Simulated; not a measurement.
A run of the program:

The input input.yaml:

```yaml
crystal:
  lattice:
    - [3.342892, 0.0, 0.0]
    - [0.0, 3.342892, 0.0]
    - [0.0, 0.0, 3.342892]
  atoms:
    - { symbol: Na, position: [0.518792, 0.50147, 0.502385] }
    - { symbol: Be, position: [-0.004725, -0.001413, 0.00271] }
    - { symbol: H, position: [-0.007959, -0.001301, 0.501648] }
    - { symbol: H, position: [-0.017405, 0.505155, 0.010754] }
    - { symbol: H, position: [0.511457, -0.006198, 0.009401] }
hamiltonian:
  xc: pbe
  pseudopotentials: { kind: paw }
kpoints:
  mp_grid: { grid: [8, 8, 8] }
scf:
  occupations: { method: fermi_dirac, width: 0.05 }
output:
  forces: true
  stress: true
  eigenvalues: true
  write_density: true
  write_potential: true
  elf: true
  volumetric_format: npy
```

Potentials or basis: built-in PAW.

Run with:

```sh
$ dft run input.yaml --threads 2 --pin off --max-ram 5120MiB --backend cpu --events-out ev --progress --plain --runs-dir out
```

Hardware: 2 threads of Intel(R) Xeon(R) Processor @ 2.70GHz, on a shared host.

Question: How long does it take, and how much memory?

Answer: It took 8.2 s on 2 threads of Intel(R) Xeon(R) Processor @ 2.70GHz, with other jobs on the host, peak memory 0.45 GiB. Counts: scf iterations 6, plane waves 739, k points 260, bands 12.
